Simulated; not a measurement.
# InSn2Te3 (P1): convergence with scf convergence dr2 threshold

Aim: find how far scf convergence dr2 threshold must go before the results for InSn2Te3 settle, at r2SCAN. This setting moves, with any that are tied to it; all else stays.

Everything below comes from runs of the program. Logs are shortened: lines on timing, memory, paths and dates and some standing lists are left out, and cuts for length are marked.

### 1 The cell of the first run

The typed cell holds 6 atoms: a = 4.460 Å, b = 4.460 Å, c = 11.001 Å, α = 90.00°, β = 90.00°, γ = 120.00°.

The cell comes from a database or a generator and needn't be the stable form of this composition.

The cell isn't the ideal one: atoms moved at random, drawn with an rms of 0.05 Å.

### 2 With scf convergence dr2 threshold 0.01

File input.yaml:

```yaml
crystal:
  lattice:
    - [4.4597048946, 0.0, 0.0]
    - [-2.2298524473, 3.8622177321, 0.0]
    - [0.0, 0.0, 11.00148417]
  atoms:
    - { symbol: Te, position: [-0.000187, 0.002781, 0.501728] }
    - { symbol: Te, position: [0.668778, 0.344854, 0.832741] }
    - { symbol: Te, position: [0.328117, 0.667359, 0.163561] }
    - { symbol: Sn, position: [0.662182, 0.341868, 0.331246] }
    - { symbol: Sn, position: [0.329459, 0.671726, 0.667218] }
    - { symbol: In, position: [0.002546, 0.004961, 0.001265] }
hamiltonian:
  xc: r2scan
  pseudopotentials: { kind: paw }
kpoints:
  mp_grid: { grid: [5, 5, 2] }
scf:
  occupations: { method: methfessel_paxton, width: 0.05 }
  convergence: { dr2_threshold: 0.01 }
output:
  forces: true
  stress: true
  eigenvalues: true
```

Potentials or basis: built-in PAW.

On the command line:

```sh
> dft run input.yaml --threads 2 --pin off --max-ram 5632MiB --backend cpu --events-out ev --progress --plain --runs-dir out
```

Run time: 22 s. Hardware: 2 threads of Arm Neoverse V2, shared host; peak memory 0.91 GiB.

Results:

| Item | Value |
| --- | --- |
| Free energy | -38675.4357 eV |
| Pressure | -0.2 GPa |
| Largest force | 0.227 eV/Å |
| Band gap on the k mesh | none (metal or under the smearing width) |

### 3 With scf convergence dr2 threshold 0.001

input.yaml: that of step 2 with these lines changed.

```diff
@@ -19,3 +19,3 @@
   occupations: { method: methfessel_paxton, width: 0.05 }
-  convergence: { dr2_threshold: 0.01 }
+  convergence: { dr2_threshold: 0.001 }
 output:
```

Potentials or basis: built-in PAW.

On the command line:

```sh
> dft run input.yaml --threads 2 --pin off --max-ram 5632MiB --backend cpu --events-out ev --progress --plain --runs-dir out
```

Wall time 22 s (2 threads of Arm Neoverse V2, shared host); peak memory 0.91 GiB.

What came out:

```
Free energy            : -38675.4361 eV
Pressure               : -0.2 GPa
Largest force          : 0.231 eV/Å
Band gap on the k mesh : none (metal or under the smearing width)
```

### 4 With scf convergence dr2 threshold 0.0001

input.yaml: that of step 3 with these lines changed.

```diff
@@ -19,3 +19,3 @@
   occupations: { method: methfessel_paxton, width: 0.05 }
-  convergence: { dr2_threshold: 0.001 }
+  convergence: { dr2_threshold: 0.0001 }
 output:
```

On the command line:

```sh
> dft run input.yaml --threads 2 --pin off --max-ram 5632MiB --backend cpu --events-out ev --progress --plain --runs-dir out
```

It took 23 s on 2 threads of Arm Neoverse V2, shared host; peak memory 0.91 GiB.

What came out:

```yaml
Free_energy: -38675.4363 eV
Pressure: -0.2 GPa
Largest_force: 0.228 eV/Å
Band_gap_on_the_k_mesh: none (metal or under the smearing width)
```

### 5 With scf convergence dr2 threshold 1e-05

input.yaml: that of step 4 with these lines changed.

```diff
@@ -19,3 +19,3 @@
   occupations: { method: methfessel_paxton, width: 0.05 }
-  convergence: { dr2_threshold: 0.0001 }
+  convergence: { dr2_threshold: 1.0e-05 }
 output:
```

On the command line:

```sh
> dft run input.yaml --threads 2 --pin off --max-ram 5632MiB --backend cpu --events-out ev --progress --plain --runs-dir out
```

It took 24 s on 2 threads of Arm Neoverse V2, shared host; peak memory 0.92 GiB.

What came out:

| Property | Result |
| --- | --- |
| Free energy | -38675.4364 eV |
| Pressure | -0.2 GPa |
| Largest force | 0.228 eV/Å |
| Band gap on the k mesh | none (metal or under the smearing width) |

### 6 With scf convergence dr2 threshold 1e-06

input.yaml: that of step 5 with these lines changed.

```diff
@@ -19,3 +19,3 @@
   occupations: { method: methfessel_paxton, width: 0.05 }
-  convergence: { dr2_threshold: 1.0e-05 }
+  convergence: { dr2_threshold: 1.0e-06 }
 output:
```

Potentials or basis: built-in PAW.

On the command line:

```sh
> dft run input.yaml --threads 2 --pin off --max-ram 5632MiB --backend cpu --events-out ev --progress --plain --runs-dir out
```

Wall time 26 s (2 threads of Arm Neoverse V2, shared host); peak memory 0.92 GiB.

The run converged. Its results:

- Free energy: -38675.4364 eV
- Pressure: -0.2 GPa
- Largest force: 0.228 eV/Å
- Band gap on the k mesh: none (metal or under the smearing width)

### 7 With scf convergence dr2 threshold 1e-07

input.yaml: that of step 6 with these lines changed.

```diff
@@ -19,3 +19,3 @@
   occupations: { method: methfessel_paxton, width: 0.05 }
-  convergence: { dr2_threshold: 1.0e-06 }
+  convergence: { dr2_threshold: 1.0e-07 }
 output:
```

On the command line:

```sh
> dft run input.yaml --threads 2 --pin off --max-ram 5632MiB --backend cpu --events-out ev --progress --plain --runs-dir out
```

It took 26 s on 2 threads of Arm Neoverse V2, shared host; peak memory 0.92 GiB.

The run converged. Its results:

```
Free energy            : -38675.4364 eV
Pressure               : -0.2 GPa
Largest force          : 0.228 eV/Å
Band gap on the k mesh : none (metal or under the smearing width)
```

### 8 With scf convergence dr2 threshold 1e-09

input.yaml: that of step 7 with these lines changed.

```diff
@@ -19,3 +19,3 @@
   occupations: { method: methfessel_paxton, width: 0.05 }
-  convergence: { dr2_threshold: 1.0e-07 }
+  convergence: { dr2_threshold: 1.0e-09 }
 output:
```

On the command line:

```sh
> dft run input.yaml --threads 2 --pin off --max-ram 5632MiB --backend cpu --events-out ev --progress --plain --runs-dir out
```

Wall time 28 s (2 threads of Arm Neoverse V2, shared host); peak memory 0.92 GiB.

It converged, with:

* Free energy: -38675.4364 eV
* Pressure: -0.2 GPa
* Largest force: 0.228 eV/Å
* Band gap on the k mesh: none (metal or under the smearing width)

### 9 With scf convergence dr2 threshold 1e-11

input.yaml: that of step 8 with these lines changed.

```diff
@@ -19,3 +19,3 @@
   occupations: { method: methfessel_paxton, width: 0.05 }
-  convergence: { dr2_threshold: 1.0e-09 }
+  convergence: { dr2_threshold: 1.0e-11 }
 output:
```

Potentials or basis: built-in PAW.

On the command line:

```sh
> dft run input.yaml --threads 2 --pin off --max-ram 5632MiB --backend cpu --events-out ev --progress --plain --runs-dir out
```

Log:

```text
Warning: RAYON_NUM_THREADS=2 ignored (pool sized by the plan → 2); use --threads N
Engine: dft, aarch64-unknown-linux-gnu
Pseudopotentials: kind: paw
Pseudopotential: Te, paw, valence charge 16, recommended cutoff 500 eV (meta_gga), Te.paw
Pseudopotential: Sn, paw, valence charge 14, recommended cutoff 500 eV (meta_gga), Sn.paw
Pseudopotential: In, paw, valence charge 13, recommended cutoff 500 eV (meta_gga), In.paw
Functional definition: r2SCAN
  parameter k0 = 0.174
  parameter k1 = 0.065
  parameter a1 = 4.9479
  exchange = r2scan_x(k0 = k0, k1 = k1, a1 = a1)
  correlation = r2scan_c
Crystal: 6 atoms, lattice volume = 189.493 Å³
[... 52 lines left out ...]
  E_vpaw       = -2201.842172  (= ΣTr[D̂ρ^β])
  E_aug_tail   = -0.000104  (compensation charges beyond the density's cutoff)
  E_vtau       = 40.864016  (kinetic-family band-sum trace: ∫τ·v_τ [+ j·A + Jᵃ·Aᵃ] dr)
  E_ewald      = -8565.346221
  E_core_change = 3.290752  (= ΣΔE_core)
  E_smearing   = -0.000504  (= −TS)
  E_closure    = 0.000000  (closes the sum)
  Σ components = -38675.436374   (vs F -38675.436374, Δ=0.00e0)
--- Forces (eV/Å), atoms counted from 1 ---
  atom   1  Te    -0.05745364     0.04215705    -0.16326863
  atom   2  Te     0.01592998    -0.09197920    -0.05374442
  atom   3  Te     0.03774791     0.05873444     0.21267255
  atom   4  Sn     0.03132376    -0.04298026    -0.09116593
  atom   5  Sn     0.02345236     0.02368260     0.22535225
  atom   6  In    -0.05100047     0.01038544    -0.12984548
  max |Σ_I F_I| component: 3.45e-7 eV/Å
--- Stress (GPa, compression-positive) ---
       -0.276844      -0.005471       0.011282
       -0.005471      -0.388759      -0.061574
        0.011282      -0.061574       0.008322
  P = ⅓ Tr σ = -0.2191 GPa (-2.191 kbar)
--- Band table (eV; the first three rows and the last of 26) ---
  k-point 0: bands = ["-28.7643", "-28.7624", "-28.7603", "-28.7494", "-28.7480", "-28.7281", "-28.7232", "-28.7213", "-28.7185", "-28.7156", "-28.6522", "-28.6484", "-28.6467", "-28.6431", "-28.6417", "-13.4722", "-13.4721", "-13.4602", "-13.4601", "-13.4593", "-13.4351", "-13.4349", "-13.4231", "-13.4225", "-13.4220", "-6.1397", "-6.1387", "-6.1104", "-6.0991", "-6.0985", "-3.9088", "-3.1183", "-3.0015", "1.5529", "2.3292", "5.4423", "7.0160", "7.0285", "7.0383", "7.2556", "7.3232", "7.3547", "7.4015", "8.9858", "9.3789", "10.3579", "10.4077", "10.9498", "11.0567", "11.0864", "11.0971", "13.4588", "13.5636"]
  k-point 1: bands = ["-28.7643", "-28.7623", "-28.7603", "-28.7494", "-28.7480", "-28.7281", "-28.7232", "-28.7213", "-28.7185", "-28.7156", "-28.6522", "-28.6484", "-28.6467", "-28.6431", "-28.6417", "-13.4722", "-13.4721", "-13.4602", "-13.4601", "-13.4593", "-13.4350", "-13.4349", "-13.4231", "-13.4225", "-13.4220", "-6.1396", "-6.1387", "-6.1104", "-6.0991", "-6.0985", "-3.7751", "-3.5453", "-2.6505", "1.0300", "3.3612", "4.4410", "7.0276", "7.0405", "7.2158", "7.2473", "7.4394", "7.4604", "8.0576", "8.1860", "9.8619", "10.0772", "10.1184", "10.1763", "11.7508", "11.7838", "12.0725", "12.6578", "12.8305"]
  k-point 2: bands = ["-28.7645", "-28.7621", "-28.7604", "-28.7491", "-28.7481", "-28.7281", "-28.7230", "-28.7213", "-28.7184", "-28.7153", "-28.6523", "-28.6483", "-28.6465", "-28.6430", "-28.6416", "-13.4746", "-13.4696", "-13.4616", "-13.4600", "-13.4577", "-13.4378", "-13.4327", "-13.4236", "-13.4220", "-13.4210", "-6.1671", "-6.1347", "-6.1073", "-6.0999", "-6.0947", "-3.6117", "-2.8702", "-2.7770", "1.6508", "2.3297", "4.0280", "5.4184", "6.1544", "6.2723", "6.9088", "7.0286", "7.3399", "7.4187", "8.4738", "9.2050", "10.4916", "10.7106", "11.0712", "12.0761", "12.1967", "12.6453", "13.0356", "13.1859"]
  k-point 25: bands = ["-28.7643", "-28.7620", "-28.7606", "-28.7493", "-28.7473", "-28.7282", "-28.7229", "-28.7214", "-28.7178", "-28.7153", "-28.6522", "-28.6482", "-28.6466", "-28.6427", "-28.6412", "-13.4764", "-13.4693", "-13.4625", "-13.4600", "-13.4551", "-13.4399", "-13.4328", "-13.4242", "-13.4221", "-13.4174", "-6.1888", "-6.1446", "-6.1025", "-6.0993", "-6.0888", "-2.9781", "-2.8161", "-2.2421", "1.6133", "1.8265", "3.3043", "4.6072", "4.7799", "6.0214", "6.2859", "6.3901", "6.5751", "7.5438", "7.7138", "8.7788", "10.5666", "11.4649", "11.9157", "12.1533", "12.5579", "12.7796", "13.2029", "13.8375"]
```

Wall time 34 s (2 threads of Arm Neoverse V2, shared host); peak memory 0.92 GiB.

Results:

```yaml
Free_energy: -38675.4364 eV
Pressure: -0.2 GPa
Largest_force: 0.228 eV/Å
Band_gap_on_the_k_mesh: none (metal or under the smearing width)
```

### 10 Result

```tsv
scf convergence dr2 threshold	energy less the tightest run, at zero smearing (meV/atom)	largest force (eV/Å)	SCF cycles	CPU time (s)	peak memory (GiB)
0.01	0.11	0.227	3	44	0.91
0.001	0.04	0.231	4	43	0.91
0.0001	0.01	0.228	5	46	0.91
1e-05	0.00	0.228	7	48	0.92
1e-06	0.00	0.228	8	51	0.92
1e-07	0.00	0.228	9	52	0.92
1e-09	0.00	0.228	10	54	0.92
1e-11	0.00	0.228	13	67	0.92
```

Against the tightest run, the energy stays within 1 meV/atom from 0.01 on; the largest force stays within 0.005 eV/Å from 0.01 on. The tightest run that finished is the yardstick and may itself not be fully converged.

Caveats: the PAW data sets come from PBE, with cores solved anew for the run's functional, which leaves a small shift of forces and pressure.
